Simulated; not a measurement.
**W₃N₄: energy over two strains**

A grid of calculations on W3N4 (Pm-3m, No. 221; 7 atoms in the cell), to see where the energy is lowest and how it rises around there.

Program: an electronic-structure code. Level of theory: DFT PBEsol, scalar-relativistic, plane waves, PAW. These are calculated values, not measurements.

1 further run of the same task is left out (for a known fault of the program).

### Step 1. The system as given

The structure is cubic, space group Pm-3m (No. 221). The conventional cell has a = 4.122 Å, b = 4.122 Å, c = 4.122 Å, α = 90.00°, β = 90.00°, γ = 90.00°. W (site symmetry 4/mmm) has 6 N at 2.06 Å as nearest neighbours. N (site symmetry m-3m) has 6 W at 2.06 Å as nearest neighbours. N (site symmetry 4/mmm) is surrounded by 4 W at 2.06 Å.

Structure file:

```xyz
7
Lattice="4.1220 0.0000 0.0000 0.0000 4.1220 0.0000 0.0000 0.0000 4.1220" Properties=species:S:1:pos:R:3 pbc="T T T"
W     2.0610    2.0610    0.0000
W     0.0000    2.0610    2.0610
W     2.0610    0.0000    2.0610
N     2.0610    2.0610    2.0610
N     2.0610    0.0000    0.0000
N     0.0000    2.0610    0.0000
N     0.0000    0.0000    2.0610
```

The structure comes from the Crystallography Open Database.

### Step 2. Quick check of gap, pressure and forces

The input, input.yaml:

```yaml
crystal:
  lattice:
    - [4.122, 0.0, 0.0]
    - [0.0, 4.122, 0.0]
    - [0.0, 0.0, 4.122]
  atoms:
    - { symbol: W, position: [0.5, 0.5, 0.0] }
    - { symbol: W, position: [0.0, 0.5, 0.5] }
    - { symbol: W, position: [0.5, 0.0, 0.5] }
    - { symbol: "N", position: [0.5, 0.5, 0.5] }
    - { symbol: "N", position: [0.5, 0.0, 0.0] }
    - { symbol: "N", position: [0.0, 0.5, 0.0] }
    - { symbol: "N", position: [0.0, 0.0, 0.5] }
basis:
  ecutwfc: 520.0
kpoints:
  mp_grid: { grid: [4, 4, 4] }
hamiltonian:
  xc: pbesol
  pseudopotentials: { kind: paw, paw: { folder: soft_1 } }
scf:
  occupations: { method: gaussian, width: 0.1 }
output:
  forces: true
  stress: true
  eigenvalues: true
```

On the command line:

```bash
$ dft run input.yaml --threads 4 --pin off --max-ram 8192MiB --backend cpu --events-out ev --progress --plain --runs-dir out
```

The program printed, shortened:

```text
[...]
SCF converged after 9 iterations
Free energy (F): -32287.706018 eV
[...]
E sigma→0 (E₀):  -32287.691572 eV
Entropy (-TS):   -0.028893 eV (-4.128 meV/atom)
Fermi energy:    20.423495 eV
[...]
--- Forces (eV/Å), atoms counted from 1 ---
  atom   1  W     -0.00000000    -0.00000000     0.00000000
  atom   2  W      0.00000000     0.00000000     0.00000000
  atom   3  W     -0.00000000    -0.00000000    -0.00000000
  atom   4  N      0.00000000    -0.00000000    -0.00000000
  atom   5  N     -0.00000000    -0.00000000     0.00000000
  atom   6  N      0.00000000     0.00000000    -0.00000000
  atom   7  N      0.00000000     0.00000000     0.00000000
[...]
--- Stress (GPa, compression-positive) ---
       18.589699       0.000000       0.000000
        0.000000      18.589699       0.000000
        0.000000       0.000000      18.589699
  P = ⅓ Tr σ = 18.5897 GPa (185.897 kbar)
--- Band table (eV; the first three rows and the last of 10) ---
[...]
```

Wall time 1.7 s (4 threads of Arm Neoverse N1, shared host); peak memory 0.38 GiB.

From the probe: pressure 18.6 GPa, largest force 0.00 eV/Å, gap on this mesh none (metal). With stress or forces this large, a rough relaxation on a coarse mesh goes ahead of the careful one.

### Step 3. Coarse relaxation

Edit input.yaml of step 2 so:

```diff
@@ -16,3 +16,3 @@
 kpoints:
-  mp_grid: { grid: [4, 4, 4] }
+  mp_grid: { grid: [6, 6, 6] }
 hamiltonian:
@@ -26 +26,6 @@
   eigenvalues: true
+relax:
+  adjacent_minimum: "off"
+  f_tol: 0.05
+  max_steps: 80
+  cell: { stress_tol: 0.5 }
```

On the command line:

```bash
$ dft run input.yaml --threads 4 --pin off --max-ram 8192MiB --backend cpu --events-out ev --progress --plain --runs-dir out
```

The program printed:

```text
Warning: <dir> the record states the generating functional pbe (its physics header spells it `PBE`), which answers neither for hamiltonian.xc's functional nor for the pbesol family's — results may be inconsistent (PPs are generated against a specific XC)
Warning: <dir> the record states the generating functional pbe (its physics header spells it `PBE`), which answers neither for hamiltonian.xc's functional nor for the pbesol family's — results may be inconsistent (PPs are generated against a specific XC)
Warning: RAYON_NUM_THREADS=4 ignored (pool sized by the plan → 4); use --threads N
Engine: dft, aarch64-unknown-linux-gnu
Pseudopotentials: kind: paw
Pseudopotential: W, paw, valence charge 14, recommended cutoff 420 eV (normal), <dir>
Pseudopotential: N, paw, valence charge 5, recommended cutoff 420 eV (normal), <dir>
Functional definition: PBEsol
  exchange = pbesol_x
  correlation = pbesol_c
Crystal: 7 atoms, lattice volume = 70.036 Å³
Basis set: ecut = 520 eV, 1863 PW (Γ), exchange–correlation on 64×64×64 points (8 copies of the dense FFT grid, shifted against one another)
Bands: 38, of which v1, the nominal top of the filled ones, is band 31 counted from 1 (30 counted from 0)
Symmetry: 48 space group operations
Space group: Pm-3m (ITA 221), of the structure as read, at distance tolerance 4.1e-5 Å
k-points: 20 of 216
Non-local potential: W, projectors of the file, l = 0: 3, l = 1: 2, l = 2: 2, l = 3: 1
Non-local potential: N, projectors of the file, l = 0: 2, l = 1: 2, l = 2: 1
PAW form: soft (Blöchl's): semilocal exchange-correlation on the pseudo side does not see the compensation charge
PAW frozen core: W, regenerated for the run's functional, and the local potential with it (the file was generated under x = pbe(κ = 0.804, μ = 0.2195149727645171), c = pbe(β = 0.06672455060314922))
PAW frozen core: N, regenerated for the run's functional, and the local potential with it (the file was generated under x = pbe(κ = 0.804, μ = 0.2195149727645171), c = pbe(β = 0.06672455060314922))
PAW one-centre angular grid: W, 590 points (default); XC on 64 Gauss nodes
PAW one-centre angular grid: N, 110 points (default); XC on 64 Gauss nodes
Initial density: superposition of atomic densities (chi_scale 0.1, normalization cell, long waves kept (reshape's long-wave potential 0.00 eV rms))
Initial wavefunctions: pseudopotential atomic-orbital guess
Functional: x = pbesol(κ = 0.804, μ = 0.12345679012345678), c = pbesol(β = 0.046)
SCF iter   1: F=—  HF=-32291.130931 eV  |F-HF|=—  |Δ(HF+E_count)|=         —  Δρ=1.27e-1  dr2=1.29e1  ethr=3.10e-3  ⟨swp⟩=6.5  Hψ=3163  notcnv=0
preconditioner: auto → Kerker (q_TF=auto, 2.673 Å⁻¹)  [metal: Δε(μ)=0.023 eV  Ē_g=10.557 eV  σ=0.100 eV  W_gap=0.13  n_scr=26 (ndim 8)  ℏωp=27.4 eV  f_vac=0.000  D(μ)=7.29/eV (n_scr^D=92)]
SCF iter   2: F=—  HF=-32288.615495 eV  |F-HF|=—  |Δ(HF+E_count)|=    2.52e0  Δρ=5.65e-2  dr2=2.52e0  ethr=3.10e-3  ⟨swp⟩=2.6  Hψ=1456  notcnv=0  defer=15
SCF iter   3: F=—  HF=-32288.016972 eV  |F-HF|=—  |Δ(HF+E_count)|=   5.99e-1  Δρ=1.33e-2  dr2=7.00e-2  ethr=3.10e-3  ⟨swp⟩=2.0  Hψ=1276  notcnv=0  defer=15
SCF iter   4: F=—  HF=-32288.007122 eV  |F-HF|=—  |Δ(HF+E_count)|=   9.85e-3  Δρ=2.75e-3  dr2=8.19e-3  ethr=1.13e-4  ⟨swp⟩=2.2  Hψ=1332  notcnv=0  defer=15
SCF iter   5: F=—  HF=-32288.007825 eV  |F-HF|=—  |Δ(HF+E_count)|=   7.03e-4  Δρ=1.18e-3  dr2=1.74e-3  ethr=1.32e-5  ⟨swp⟩=2.0  Hψ=1061  notcnv=0  defer=15
SCF iter   6: F=—  HF=-32288.008151 eV  |F-HF|=—  |Δ(HF+E_count)|=   3.26e-4  Δρ=3.60e-4  dr2=1.48e-4  ethr=2.80e-6  ⟨swp⟩=2.0  Hψ=1063  notcnv=0  defer=15
SCF iter   7: F=—  HF=-32288.008196 eV  |F-HF|=—  |Δ(HF+E_count)|=   4.46e-5  Δρ=5.77e-5  dr2=1.88e-6  ethr=2.39e-7  ⟨swp⟩=2.0  Hψ=1097  notcnv=0  defer=15
SCF iter   8: F=—  HF=-32288.008073 eV  |F-HF|=—  |Δ(HF+E_count)|=   1.23e-4  Δρ=1.49e-5  dr2=1.30e-7  ethr=3.03e-9  ⟨swp⟩=2.2  Hψ=1330  notcnv=0  defer=15
SCF iter   9: F=-32288.008073 eV  HF=-32288.008073 eV  |F-HF|=3.49e-10  |Δ(HF+E_count)|=   1.29e-8  Δρ=1.93e-6  dr2=1.47e-9  ethr=1.61e-10  ⟨swp⟩=9.2  Hψ=2962  notcnv=0
SCF 1 converged in 9 iterations: F = -32288.008073 eV  dr2 = 1.47e-9
relax step   1: F+E_penalty+E_count = -32288.00807258 eV  Δ(F+E_penalty+E_count) = +0.000e0 eV  max|allowed force component| = 2.795e-29 eV/Å  Δτ_max = 0.0000 Å  P = +17.601 GPa  Ω = 70.036 Å³  (9 SCF iters, dr2 threshold 1.00e-7 eV, accepted)
Crystal: 7 atoms, lattice volume = 73.689 Å³
Basis set: ecut = 520 eV, 1935 PW (Γ), exchange–correlation on 64×64×64 points (8 copies of the dense FFT grid, shifted against one another)
Initial density: handed on by an earlier stage of this run
Initial wavefunctions: those handed on with the density
iter 1 solved again at ethr=1.76e-4 eV; its pass at ethr=3.10e-3 eV (dr2=1.09e-1 eV) is discarded
SCF iter   1: F=—  HF=-32288.192258 eV  |F-HF|=—  |Δ(HF+E_count)|=         —  Δρ=1.22e-2  dr2=1.13e-1  ethr=1.76e-4  ⟨swp⟩=1.1  Hψ=3825  notcnv=0
preconditioner: auto → LDOS  [metal: Δε(μ)=0.007 eV  Ē_g=9.260 eV  σ=0.100 eV  W_gap=0.04  n_scr=26 (ndim 8)  ℏωp=26.7 eV  f_vac=0.019  D(μ)=7.50/eV (n_scr^D=92)  β→1.0]
SCF iter   2: F=—  HF=-32288.170634 eV  |F-HF|=—  |Δ(HF+E_count)|=   2.16e-2  Δρ=6.72e-3  dr2=3.01e-2  ethr=1.76e-4  ⟨swp⟩=2.0  Hψ=1240  notcnv=0
SCF iter   3: F=—  HF=-32288.166641 eV  |F-HF|=—  |Δ(HF+E_count)|=   3.99e-3  Δρ=2.79e-3  dr2=8.28e-3  ethr=4.85e-5  ⟨swp⟩=2.0  Hψ=1087  notcnv=0
SCF iter   4: F=—  HF=-32288.165180 eV  |F-HF|=—  |Δ(HF+E_count)|=   1.46e-3  Δρ=1.50e-3  dr2=1.60e-3  ethr=1.34e-5  ⟨swp⟩=2.3  Hψ=985  notcnv=0
SCF iter   5: F=—  HF=-32288.164817 eV  |F-HF|=—  |Δ(HF+E_count)|=   3.62e-4  Δρ=2.83e-4  dr2=9.01e-5  ethr=2.58e-6  ⟨swp⟩=2.0  Hψ=1099  notcnv=0
SCF iter   6: F=—  HF=-32288.164706 eV  |F-HF|=—  |Δ(HF+E_count)|=   1.12e-4  Δρ=4.33e-5  dr2=1.15e-6  ethr=1.45e-7  ⟨swp⟩=2.0  Hψ=1049  notcnv=0
SCF iter   7: F=-32288.164706 eV  HF=-32288.164706 eV  |F-HF|=6.88e-9  |Δ(HF+E_count)|=   2.23e-7  Δρ=7.09e-6  dr2=2.12e-8  ethr=1.13e-9  ⟨swp⟩=6.7  Hψ=3048  notcnv=0
SCF 2 converged in 7 iterations: F = -32288.164706 eV  dr2 = 2.12e-8
relax step   2: F+E_penalty+E_count = -32288.16470577 eV  Δ(F+E_penalty+E_count) = -1.566e-1 eV  max|allowed force component| = 9.166e-30 eV/Å  Δτ_max = 0.0000 Å  P = -2.902 GPa  Ω = 73.689 Å³  energy of the carried Pulay correction = -3.577e-4 eV  (7 SCF iters, dr2 threshold 7.00e-7 eV, accepted)
Crystal: 7 atoms, lattice volume = 73.149 Å³
iter 1 solved again at ethr=3.86e-6 eV; its pass at ethr=3.10e-3 eV (dr2=2.39e-3 eV) is discarded
SCF iter   1: F=—  HF=-32288.170642 eV  |F-HF|=—  |Δ(HF+E_count)|=         —  Δρ=1.68e-3  dr2=2.11e-3  ethr=3.86e-6  ⟨swp⟩=2.3  Hψ=3569  notcnv=0
preconditioner: auto → LDOS  [metal: Δε(μ)=0.029 eV  Ē_g=9.364 eV  σ=0.100 eV  W_gap=0.16  n_scr=26 (ndim 8)  ℏωp=26.8 eV  f_vac=0.017  D(μ)=7.90/eV (n_scr^D=92)  β→1.0]
SCF iter   2: F=—  HF=-32288.170231 eV  |F-HF|=—  |Δ(HF+E_count)|=   4.11e-4  Δρ=8.82e-4  dr2=5.01e-4  ethr=3.40e-6  ⟨swp⟩=2.0  Hψ=1105  notcnv=0
SCF iter   3: F=—  HF=-32288.170066 eV  |F-HF|=—  |Δ(HF+E_count)|=   1.65e-4  Δρ=3.69e-4  dr2=1.40e-4  ethr=8.08e-7  ⟨swp⟩=2.0  Hψ=1089  notcnv=0
SCF iter   4: F=—  HF=-32288.170041 eV  |F-HF|=—  |Δ(HF+E_count)|=   2.50e-5  Δρ=1.96e-4  dr2=2.72e-5  ethr=2.26e-7  ⟨swp⟩=2.2  Hψ=982  notcnv=0
SCF iter   5: F=—  HF=-32288.170035 eV  |F-HF|=—  |Δ(HF+E_count)|=   5.98e-6  Δρ=3.83e-5  dr2=1.59e-6  ethr=4.39e-8  ⟨swp⟩=2.0  Hψ=1097  notcnv=0
SCF iter   6: F=-32288.170034 eV  HF=-32288.170034 eV  |F-HF|=1.06e-8  |Δ(HF+E_count)|=   2.96e-7  Δρ=6.02e-6  dr2=2.22e-8  ethr=1.13e-9  ⟨swp⟩=5.6  Hψ=2882  notcnv=0
SCF 3 converged in 6 iterations: F = -32288.170034 eV  dr2 = 2.22e-8
relax step   3: F+E_penalty+E_count = -32288.17003448 eV  Δ(F+E_penalty+E_count) = -5.329e-3 eV  max|allowed force component| = 7.325e-30 eV/Å  Δτ_max = 0.0000 Å  P = -0.211 GPa  Ω = 73.149 Å³  energy of the carried Pulay correction = -3.060e-4 eV  (6 SCF iters, dr2 threshold 7.00e-7 eV, accepted)
Initial wavefunctions: pseudopotential atomic-orbital guess (no wavefunctions were taken with the density)
iter 1 solved again at ethr=3.82e-8 eV; its pass at ethr=3.10e-3 eV (dr2=2.37e-5 eV) is discarded
SCF iter   1: F=—  HF=-32288.170257 eV  |F-HF|=—  |Δ(HF+E_count)|=         —  Δρ=2.75e-4  dr2=1.00e-6  ethr=3.82e-8  ⟨swp⟩=4.0  Hψ=5505  notcnv=0
preconditioner: auto → LDOS  [metal: Δε(μ)=0.030 eV  Ē_g=9.358 eV  σ=0.100 eV  W_gap=0.17  n_scr=26 (ndim 8)  ℏωp=26.8 eV  f_vac=0.019  D(μ)=7.86/eV (n_scr^D=92)  β→1.0]
SCF iter   2: F=—  HF=-32288.170317 eV  |F-HF|=—  |Δ(HF+E_count)|=   5.98e-5  Δρ=4.94e-6  dr2=1.09e-8  ethr=1.62e-9  ⟨swp⟩=2.1  Hψ=1206  notcnv=0
SCF iter   3: F=-32288.170317 eV  HF=-32288.170317 eV  |F-HF|=2.08e-9  |Δ(HF+E_count)|=   2.14e-9  Δρ=2.13e-6  dr2=2.63e-9  ethr=1.13e-11  ⟨swp⟩=7.3  Hψ=3005  notcnv=0
SCF 4 converged in 3 iterations: F = -32288.170317 eV  dr2 = 2.63e-9
relax step   4: F+E_penalty+E_count = -32288.17031663 eV  Δ(F+E_penalty+E_count) = -2.822e-4 eV  max|allowed force component| = 6.292e-30 eV/Å  Δτ_max = 0.0000 Å  P = -0.212 GPa  Ω = 73.149 Å³  stress off target by 2.12e-1 GPa  SCF on the basis re-selected at this cell (its energy is not comparable with the rows above)  (3 SCF iters)
basis re-selected at this cell: Δ(F+E_penalty+E_count) = -2.822e-4 eV, ΔP = -0.002 GPa vs the last step (what re-selecting the basis moved, of the pressure what is left beyond the Pulay correction that the steps carried, after the strain that the cell walked since its last selection, with what the two solves' SCF thresholds leave and, on support functions, any second-order correction that the steps lacked; it is no measure of the basis error at this ecutwfc). This SCF's stress stands 2.12e-1 GPa from its target on what of the cell is left free (relax.cell.stress_tol is 5.00e-1 GPa) and its largest allowed force component is 6.29e-30 eV/Å (relax.f_tol is 5.00e-2 eV/Å): within both
SCF converged after 3 iterations
Free energy (F): -32288.170317 eV
Harris-Foulkes:  -32288.170317 eV  (|F-HF|=2.08e-9)
Internal energy: -32288.131029 eV  (E = F + TS)
E sigma→0 (E₀):  -32288.150673 eV
Entropy (-TS):   -0.039287 eV (-5.612 meV/atom)
Fermi energy:    19.142354 eV
--- Per-component energies (eV) ---
  E_band       = -281.703416
  E_kinetic    = 1782.453218
  E_local      = -2701.837546  (includes V_loc(G=0)·N_el)
  E_nonlocal   = 72.642668
  E_hartree    = 1065.294993
  E_xc         = -1033.079865
  E_vxc        = -993.108874  (∫ρ·V_xc dr)
  E_paw        = -25845.707709  (= ΣΔE_a)
  E_vpaw       = -572.443578  (= ΣTr[D̂ρ^β])
  E_aug_tail   = -0.000015  (compensation charges beyond the density's cutoff)
  E_ewald      = -5628.674742
  E_core_change = 0.777968  (= ΣΔE_core)
  E_smearing   = -0.039287  (= −TS)
  E_closure    = 0.000000  (closes the sum)
  Σ components = -32288.170317   (vs F -32288.170317, Δ=0.00e0)
--- Forces (eV/Å), atoms counted from 1 ---
  atom   1  W     -0.00000000    -0.00000000     0.00000000
  atom   2  W      0.00000000    -0.00000000     0.00000000
  atom   3  W     -0.00000000     0.00000000     0.00000000
  atom   4  N     -0.00000000     0.00000000     0.00000000
  atom   5  N     -0.00000000     0.00000000     0.00000000
  atom   6  N     -0.00000000     0.00000000    -0.00000000
  atom   7  N      0.00000000    -0.00000000    -0.00000000
  max |Σ_I F_I| component: 2.48e-29 eV/Å
--- Stress (GPa, compression-positive) ---
       -0.212341      -0.000000      -0.000000
       -0.000000      -0.212341      -0.000000
       -0.000000      -0.000000      -0.212341
  P = ⅓ Tr σ = -0.2123 GPa (-2.123 kbar)
--- Band table (eV; the first three rows and the last of 20) ---
  k-point 0: bands = ["-56.5380", "-56.4649", "-56.4649", "-21.1961", "-21.1961", "-21.1961", "-20.6672", "-20.6672", "-20.6672", "-20.5480", "-20.5480", "-20.5480", "-0.4773", "1.8246", "2.9063", "2.9063", "12.5527", "12.5527", "12.5527", "13.5419", "13.5419", "13.5419", "14.8698", "14.8698", "14.8698", "15.6927", "15.6927", "15.6927", "17.0192", "17.0192", "17.0192", "18.2805", "18.2805", "18.2805", "18.8078", "18.8078", "20.5393", "21.8762"]
  k-point 1: bands = ["-56.5337", "-56.4692", "-56.4648", "-21.1764", "-21.1764", "-21.1658", "-20.6742", "-20.6742", "-20.6719", "-20.5933", "-20.5618", "-20.5618", "-0.2658", "1.9935", "2.9163", "3.1179", "11.8159", "12.4032", "12.4032", "13.1832", "13.1832", "13.6237", "13.6718", "14.4776", "15.2853", "15.2853", "16.0601", "16.0601", "16.3824", "16.3832", "16.3832", "18.0728", "18.9034", "19.1852", "19.1852", "20.2850", "21.1365", "21.6664"]
  k-point 2: bands = ["-56.5225", "-56.4803", "-56.4648", "-21.1318", "-21.1318", "-21.0847", "-20.7042", "-20.6977", "-20.6977", "-20.6814", "-20.5853", "-20.5853", "0.2088", "2.3559", "2.9426", "3.6005", "10.4764", "11.9136", "12.1262", "12.1262", "12.6786", "12.8359", "12.8359", "13.8065", "15.3440", "15.3440", "15.7324", "15.7324", "15.9047", "17.5141", "17.5141", "17.6538", "19.0339", "20.2725", "20.2725", "21.0043", "21.0043", "21.5103"]
  k-point 19: bands = ["-56.4890", "-56.4890", "-56.4890", "-21.6154", "-21.0196", "-21.0196", "-21.0196", "-20.6931", "-20.6931", "-20.4337", "-20.4337", "-20.4337", "2.4638", "4.5336", "4.5336", "4.5336", "8.1897", "8.1897", "8.1897", "10.4468", "11.2650", "11.2650", "11.2650", "11.4091", "11.4091", "11.4091", "16.2874", "16.2874", "20.2563", "20.2563", "20.2563", "20.7992", "20.7992", "20.7992", "21.7680", "21.7680", "22.0258", "24.5588"]
--- Relaxed structure (3 steps of the walk, 3 accepted, 1 SCFs on fresh bases) ---
  F+E_penalty+E_count = -32288.17031663 eV   max|allowed force component| = 6.292e-30 eV/Å   (the final SCF, on the basis selected at the relaxed cell)
  cell:  # Å, volume = 73.1494 Å³
    - [4.182189124840772, -1.4765462906968809e-33, 2.5679065925163143e-34]
    - [-4.49383653690355e-34, 4.182189124840772, 1.2839532962581572e-34]
    - [2.5679065925163143e-34, 1.2839532962581572e-34, 4.182189124840772]
  atoms:
    - { symbol: W, position: [0.5, 0.5, -2.6073209417279153e-37] }
    - { symbol: W, position: [-1.3905711689271249e-36, 0.5, 0.5] }
    - { symbol: W, position: [0.5, -4.693177695057525e-37, 0.5] }
    - { symbol: N, position: [0.5, 0.5, 0.5] }
    - { symbol: N, position: [0.5, -3.47642792238407e-37, 2.2596781494981574e-37] }
    - { symbol: N, position: [1.529628285821006e-36, 0.5, 1.042928376700446e-37] }
    - { symbol: N, position: [5.562284675780098e-37, -3.4764279222511802e-37, 0.5] }
```

It took 9.4 s on 4 threads of Arm Neoverse N1, shared host; peak memory 0.43 GiB.

Relaxation path:

```csv
step,energy from step 1 (eV/cell),largest force component (eV/Å),pressure (GPa),volume (Å³)
1,0.0000,0.0000,17.60,70.04
2,-0.1566,0.0000,-2.90,73.69
3,-0.1620,0.0000,-0.21,73.15
4,-0.1622,0.0000,-0.21,73.15
```

Step 1 is the start. Step 4 repeats the geometry before it on a plane-wave basis chosen anew for that cell, so its energy need not be comparable with the rows above.

|  | before | after | change |
| --- | --- | --- | --- |
| a (Å) | 4.122 | 4.182 | +1.5 % |
| b (Å) | 4.122 | 4.182 | +1.5 % |
| c (Å) | 4.122 | 4.182 | +1.5 % |
| volume (Å³/atom) | 10.01 | 10.45 | +4.4 % |
| shortest distance (Å) | 2.061 | 2.091 | +1.5 % |
| space group (0.01 Å) | Pm-3m | Pm-3m | same |

The run keeps the 48 symmetry operations of the start, so it could not have lowered the symmetry.

[end of part 1 of 4]
